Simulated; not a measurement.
**C2H7GaOSi: one molecule under many settings**

How do the results and run time of C2H7GaOSi respond when the settings are drawn wide?

Program: an electronic-structure code, Gaussian basis. Level of theory: the settings change from run to run. These are calculated values, not measurements.

### Step 1. The molecule

The structure was relaxed beforehand with PBE0-D4 in a triple-zeta def2 set.

SMILES `O/[C]([GaH2])=C/[SiH3]`, 12 atoms, charge 0, spin multiplicity 1.

Atoms are counted from 1 here; the program's logs count them from 0.

Bond lengths: O1–C2 1.368 Å, O1–H6 0.962 Å, C2–Ga3 1.976 Å, C2–C4 1.344 Å, Ga3–H7 1.581 Å, Ga3–H8 1.555 Å, C4–Si5 1.846 Å, C4–H9 1.093 Å, Si5–H10 1.485 Å, Si5–H11 1.489 Å, Si5–H12 1.489 Å. Angles: C2–O1–H6 109.7°, O1–C2–Ga3 114.6°, O1–C2–C4 117.3°, Ga3–C2–C4 128.0°, C2–Ga3–H7 110.1°, C2–Ga3–H8 127.6°, H7–Ga3–H8 122.3°, C2–C4–Si5 127.8°, C2–C4–H9 115.6°, Si5–C4–H9 116.6°, C4–Si5–H10 111.1°, C4–Si5–H11 110.6°, C4–Si5–H12 110.6°, H10–Si5–H11 108.7°, H10–Si5–H12 108.7°, H11–Si5–H12 107.1°.

### Step 2. r2SCAN/STO-3G

This run has charge +1, multiplicity 2, atoms shaken by 0.15 Å, D4 dispersion.

in.yaml reads:

```yaml
crystal:
  periodic: [false, false, false]
  atoms:
    - {symbol: O, position_ang: [-0.892436, 1.312279, 1.716485]}
    - {symbol: C, position_ang: [-0.483106, 0.443605, 0.813369]}
    - {symbol: Ga, position_ang: [1.714039, -0.103676, 1.026225]}
    - {symbol: C, position_ang: [-1.209740, 0.157112, -0.041620]}
    - {symbol: Si, position_ang: [-0.731975, -0.560624, -1.609895]}
    - {symbol: H, position_ang: [0.068544, 1.584978, 2.476687]}
    - {symbol: H, position_ang: [2.032575, 0.607047, 2.519715]}
    - {symbol: H, position_ang: [2.447388, -0.950935, -0.063091]}
    - {symbol: H, position_ang: [-2.147897, 0.583300, -0.466999]}
    - {symbol: H, position_ang: [0.668934, -1.263279, -1.638197]}
    - {symbol: H, position_ang: [-1.699660, -1.828442, -1.767476]}
    - {symbol: H, position_ang: [-1.204288, -0.030781, -3.150069]}
basis:
  gaussian: {orbitals: STO-3G}
total_charge: 1
magnetization: {spin_polarized: true, initial_magnetization: 1}
hamiltonian: {xc: {name: r2SCAN}, dispersion: d4}
output: {forces: true}
```

The run is started by

```console
dft run in.yaml --threads 4 --pin off --events-out ev --progress --plain --max-ram 10444MiB
```

Output (excerpt; [...] marks lines left out):

```text
Functional definition: r2SCAN
  name "r2SCAN"
  cite "Furness, Kaplan, Ning, Perdew & Sun, J. Phys. Chem. Lett. 11, 8208 (2020) doi:10.1021/acs.jpclett.0c02405"
  cite "Furness, Kaplan, Ning, Perdew & Sun, J. Phys. Chem. Lett. 11, 9248 (2020) doi:10.1021/acs.jpclett.0c03077"
  parent r2scan
[...]
585 factors; integrals over basis functions are off by at most 6.5e-5 eV
[...]
mean field -63716.01747100 eV, -2341.5204537913 hartree, gradient 6.3e-7 eV, S^2 0.771921; 10 other end points of the search recorded, 0 dependent functions left out
[...]
reference -63716.01747923 eV, -2341.5204540940 hartree; 36, 35 occupied and 13, 14 virtual orbitals, 585 factors
Total energy: -63716.08254323 eV, -2341.5228451517 hartree
Atom 0 at    -0.892436     1.312279     1.716485 Å, force     2.959462     5.175119     7.770424 eV/Å
Atom 1 at    -0.483106     0.443605     0.813369 Å, force    16.635525     2.467751    13.747989 eV/Å
Atom 2 at     1.714039    -0.103676     1.026225 Å, force    -1.086505     0.240963     0.657419 eV/Å
Atom 3 at    -1.209740     0.157112    -0.041620 Å, force   -13.112296    -4.776240   -19.017058 eV/Å
Atom 4 at    -0.731975    -0.560624    -1.609895 Å, force    -0.072407    -5.316994    -6.028956 eV/Å
Atom 5 at     0.068544     1.584978     2.476687 Å, force    -4.482176    -1.309062    -3.231065 eV/Å
Atom 6 at     2.032575     0.607047     2.519715 Å, force    -0.360797    -1.223798    -2.563672 eV/Å
Atom 7 at     2.447388    -0.950935    -0.063091 Å, force    -0.795615     1.240657     1.696418 eV/Å
Atom 8 at    -2.147897     0.583300    -0.466999 Å, force    -0.436955     0.260531     2.391657 eV/Å
Atom 9 at     0.668934    -1.263279    -1.638197 Å, force    -1.912481     1.576796     0.217847 eV/Å
Atom 10 at    -1.699660    -1.828442    -1.767476 Å, force     1.422016     1.836548     0.684685 eV/Å
Atom 11 at    -1.204288    -0.030781    -3.150069 Å, force     1.242230    -0.172270     3.674312 eV/Å
Dipole moment:     0.347343     0.216330     0.189191 e Å
```

Wall time 14 s (4 threads of INTEL XEON PLATINUM 8581C at 2.10GHz, shared host).

Largest force 23.588 eV/Å, ⟨S²⟩ 0.772.

### Step 3. PBE/aug-pcseg-2

This run has atoms shaken by 0.03 Å, D3(BJ) dispersion, high accuracy.

in.yaml reads:

```yaml
crystal:
  periodic: [false, false, false]
  atoms:
    - {symbol: O, position_ang: [-0.796414, 1.357570, 1.741407]}
    - {symbol: C, position_ang: [-0.245891, 0.553599, 0.763312]}
    - {symbol: Ga, position_ang: [1.674027, -0.013368, 1.022079]}
    - {symbol: C, position_ang: [-0.957137, 0.225569, -0.282232]}
    - {symbol: Si, position_ang: [-0.635772, -0.748927, -1.725881]}
    - {symbol: H, position_ang: [-0.063154, 1.525975, 2.468873]}
    - {symbol: H, position_ang: [2.140329, 0.622828, 2.392414]}
    - {symbol: H, position_ang: [2.528698, -0.858681, 0.081568]}
    - {symbol: H, position_ang: [-2.043018, 0.648620, -0.166995]}
    - {symbol: H, position_ang: [0.789040, -1.274404, -1.670951]}
    - {symbol: H, position_ang: [-1.518028, -1.987919, -1.791127]}
    - {symbol: H, position_ang: [-0.829052, 0.021817, -2.937041]}
basis:
  gaussian: {orbitals: aug-pcseg-2}
hamiltonian: {xc: {name: PBE}, dispersion: d3bj}
accuracy: high
```

The command is unchanged.

Output:

```text
Functional definition: PBE
  name "PBE"
  cite "Perdew, Burke & Ernzerhof, Phys. Rev. Lett. 77, 3865 (1996) doi:10.1103/PhysRevLett.77.3865"
  parent pbe
  parameter kappa = 0.804
  parameter beta = 0.06672455060314922
  exchange = pbe_x(kappa = kappa, mu = beta*pi^2/3)
  correlation = pbe_c(beta = beta)
6135 factors; integrals over basis functions are off by at most 4.4e-9 eV
mean field evaluation 1: about -64460.2675 eV, gradient 8.2e1 eV
mean field evaluation 2: about -64367.4724 eV, gradient 1.9e2 eV
mean field evaluation 4: about -64473.4823 eV, gradient 2.7e1 eV
mean field evaluation 8: about -64475.2350 eV, gradient 4.2e-1 eV
mean field evaluation 16: about -64475.2359 eV, gradient 9.1e-5 eV
mean field -64475.23586920 eV, -2369.4212153088 hartree, gradient 7.0e-8 eV, S^2 0.000000; 0 other end points of the search recorded, 0 dependent functions left out
reference -64475.23587906 eV, -2369.4212156710 hartree; 36, 36 occupied and 372, 372 virtual orbitals, 6135 factors
Total energy: -64475.50945255 eV, -2369.4312693113 hartree
```

It took 33 s on 4 threads of INTEL XEON PLATINUM 8581C at 2.10GHz, shared host; peak memory 5.9 GiB.

### Step 4. B97M-V/cc-pVTZ-DK

This run has a grid of angular degree 47, the search for lower states set to off.

in.yaml reads:

```yaml
crystal:
  periodic: [false, false, false]
  atoms:
    - {symbol: O, position_ang: [-0.748062, 1.332441, 1.778013]}
    - {symbol: C, position_ang: [-0.227735, 0.550001, 0.783736]}
    - {symbol: Ga, position_ang: [1.658293, 0.025086, 1.050809]}
    - {symbol: C, position_ang: [-1.038055, 0.233480, -0.240111]}
    - {symbol: Si, position_ang: [-0.640363, -0.794127, -1.720662]}
    - {symbol: H, position_ang: [-0.078637, 1.490866, 2.450605]}
    - {symbol: H, position_ang: [2.204481, 0.634064, 2.404178]}
    - {symbol: H, position_ang: [2.541351, -0.851222, 0.118247]}
    - {symbol: H, position_ang: [-2.052852, 0.636178, -0.181646]}
    - {symbol: H, position_ang: [0.763590, -1.277036, -1.673975]}
    - {symbol: H, position_ang: [-1.548187, -1.971994, -1.798779]}
    - {symbol: H, position_ang: [-0.833824, -0.007747, -2.970414]}
basis:
  gaussian: {orbitals: cc-pVTZ-DK, final_grid: {core_spheres: 20, valence_spheres: 16, degree: 47}}
hamiltonian: {xc: {name: B97M-V}}
scf: {lower_state_search: off}
```

Same command.

Output (excerpt; [...] marks lines left out):

```text
Functional definition: B97M-V
  name "B97M-V"
  cite "Mardirossian & Head-Gordon, J. Chem. Phys. 142, 074111 (2015) doi:10.1063/1.4907719"
  cite "Becke, J. Chem. Phys. 107, 8554 (1997) doi:10.1063/1.475007"
  cite "Vydrov & Van Voorhis, J. Chem. Phys. 133, 244103 (2010) doi:10.1063/1.3521275"
  # Of w^i u^j: cxij and so on, Table III.
[...]
  gx(w, u) = cx00 + cx01*u + cx02*u^2 + (cx10 + cx11*u)*w
  gss(w, u) = css00 + css02*u^2 + css10*w + (css32*w^3 + css42*w^4)*u^2
  gos(w, u) = cos00 + cos01*u + cos03*u^3 + cos10*w + cos32*w^3*u^2
[...]
      + integral(e_c_pw_mod_opposite_spin*gos(b97_w_opposite, b97_u_opposite)) + vv10(b, c)
[...]
1556 factors; their error is unknown
[...]
mean field -65012.43109491 eV, -2389.1627757294 hartree, gradient 2.5e-6 eV, S^2 0.000000; 0 other end points of the search recorded, 0 dependent functions left out
reference -65012.43117031 eV, -2389.1627785002 hartree; 36, 36 occupied and 229, 229 virtual orbitals, 1556 factors
Total energy: -65012.43117031 eV, -2389.1627785002 hartree
Relativity: scalar
Checks for a lower state left out: stability, starts, cluster_reference, orbital_swaps, neighbouring_geometries, increment
```

Run time: 3.4 s. Hardware: 4 threads of INTEL XEON PLATINUM 8581C at 2.10GHz, shared host; peak memory 0.44 GiB.

### Step 5. wB97M-V/def2-TZVP

Options: multiplicity 3, the search for lower states set to light.

in.yaml: that of step 4 with these lines changed.

```diff
@@ -16,4 +16,6 @@
 basis:
-  gaussian: {orbitals: cc-pVTZ-DK, final_grid: {core_spheres: 20, valence_spheres: 16, degree: 47}}
-hamiltonian: {xc: {name: B97M-V}}
-scf: {lower_state_search: off}
+  gaussian: {orbitals: def2-TZVP}
+magnetization: {spin_polarized: true, initial_magnetization: 2}
+hamiltonian: {xc: {name: wB97M-V}}
+scf: {lower_state_search: light}
+output: {forces: true}
```

Launched as before.

Output:

```text
Functional definition: wB97M-V
  name "wB97M-V"
  cite "Mardirossian & Head-Gordon, J. Chem. Phys. 144, 214110 (2016) doi:10.1063/1.4952647"
  cite "Becke, J. Chem. Phys. 107, 8554 (1997) doi:10.1063/1.475007"
  cite "Vydrov & Van Voorhis, J. Chem. Phys. 133, 244103 (2010) doi:10.1063/1.3521275"
  # Of w^i u^j: cxij and so on, Table III.
  parameter omega = 0.3/bohr
  parameter cx = 0.15
  parameter cx01 = 1.007
  parameter cx10 = 0.259
  parameter css00 = 0.443
  parameter css04 = -1.437
  parameter css10 = -4.535
  parameter css20 = -3.390
  parameter css43 = 4.278
  parameter cos00 = 1.000
  parameter cos10 = 1.358
  parameter cos20 = 2.924
  parameter cos21 = -8.812
  parameter cos60 = -1.390
  parameter cos61 = 9.142
  parameter b = 6.0
  parameter c = 0.01
  gx(w, u) = 1 - cx + cx01*u + cx10*w
  gss(w, u) = css00 + css04*u^4 + css10*w + css20*w^2 + css43*w^4*u^3
  gos(w, u) = cos00 + cos10*w + (cos20 + cos21*u)*w^2 + (cos60 + cos61*u)*w^6
  exchange = spin_sum(e_x_unif_sr(omega)*gx(b97_w, b97_u_x)) + cx*exact_x_sr(omega) + exact_x_lr(omega)
  correlation = spin_sum(e_c_pw_mod_same_spin*gss(b97_w, b97_u_same))
      + integral(e_c_pw_mod_opposite_spin*gos(b97_w_opposite, b97_u_opposite)) + vv10(b, c)
1474 factors; their error is unknown
384 factors; integrals over basis functions are off by at most 1.2e-5 eV
mean field evaluation 1: about -64467.3909 eV, gradient 5.0e1 eV
mean field evaluation 2: about -64450.8650 eV, gradient 7.9e1 eV
mean field evaluation 4: about -64482.3779 eV, gradient 6.0e0 eV
mean field evaluation 8: about -64482.5314 eV, gradient 2.8e-1 eV
mean field evaluation 16: about -64482.6523 eV, gradient 4.0e-3 eV
mean field -64482.65230778 eV, -2369.6937643994 hartree, gradient 7.7e-5 eV, S^2 2.005862; 2 other end points of the search recorded, 0 dependent functions left out
the calculation of the forces begins
reference -64482.65236597 eV, -2369.6937665379 hartree; 37, 35 occupied and 183, 185 virtual orbitals, 1474 factors
Total energy: -64482.65236597 eV, -2369.6937665379 hartree
Atom 0 at    -0.748062     1.332441     1.778013 Å, force    -0.722767    -0.618632    -1.476384 eV/Å
Atom 1 at    -0.227735     0.550001     0.783736 Å, force     5.250566     1.251846     5.290271 eV/Å
Atom 2 at     1.658293     0.025086     1.050809 Å, force    -0.039714     0.165934     0.254949 eV/Å
Atom 3 at    -1.038055     0.233480    -0.240111 Å, force    -4.549857    -0.708721    -3.955200 eV/Å
Atom 4 at    -0.640363    -0.794127    -1.720662 Å, force     0.222232    -0.341680    -0.438035 eV/Å
Atom 5 at    -0.078637     1.490866     2.450605 Å, force     0.390362    -0.059431     0.138466 eV/Å
Atom 6 at     2.204481     0.634064     2.404178 Å, force    -0.176026     0.028612    -0.059326 eV/Å
Atom 7 at     2.541351    -0.851222     0.118247 Å, force    -0.165335     0.055834    -0.006668 eV/Å
Atom 8 at    -2.052852     0.636178    -0.181646 Å, force     0.020521    -0.057302    -0.083130 eV/Å
Atom 9 at     0.763590    -1.277036    -1.673975 Å, force    -0.241141     0.107347     0.032466 eV/Å
Atom 10 at    -1.548187    -1.971994    -1.798779 Å, force     0.036741     0.174739     0.099576 eV/Å
Atom 11 at    -0.833824    -0.007747    -2.970414 Å, force    -0.025583     0.001453     0.203016 eV/Å
Dipole moment:    -0.437510     0.126088    -0.054825 e Å
```

Run time: 16 s. Hardware: 4 threads of INTEL XEON PLATINUM 8581C at 2.10GHz, shared host; peak memory 1.3 GiB.

Largest force 7.558 eV/Å, dipole 2.20 D, ⟨S²⟩ 2.006.

(Part 1 of 2 ends here.)

Hardware used for the timed runs behind this: 4 threads of Intel Xeon Platinum 8581C. The machines were shared with other jobs. The program was a development build.
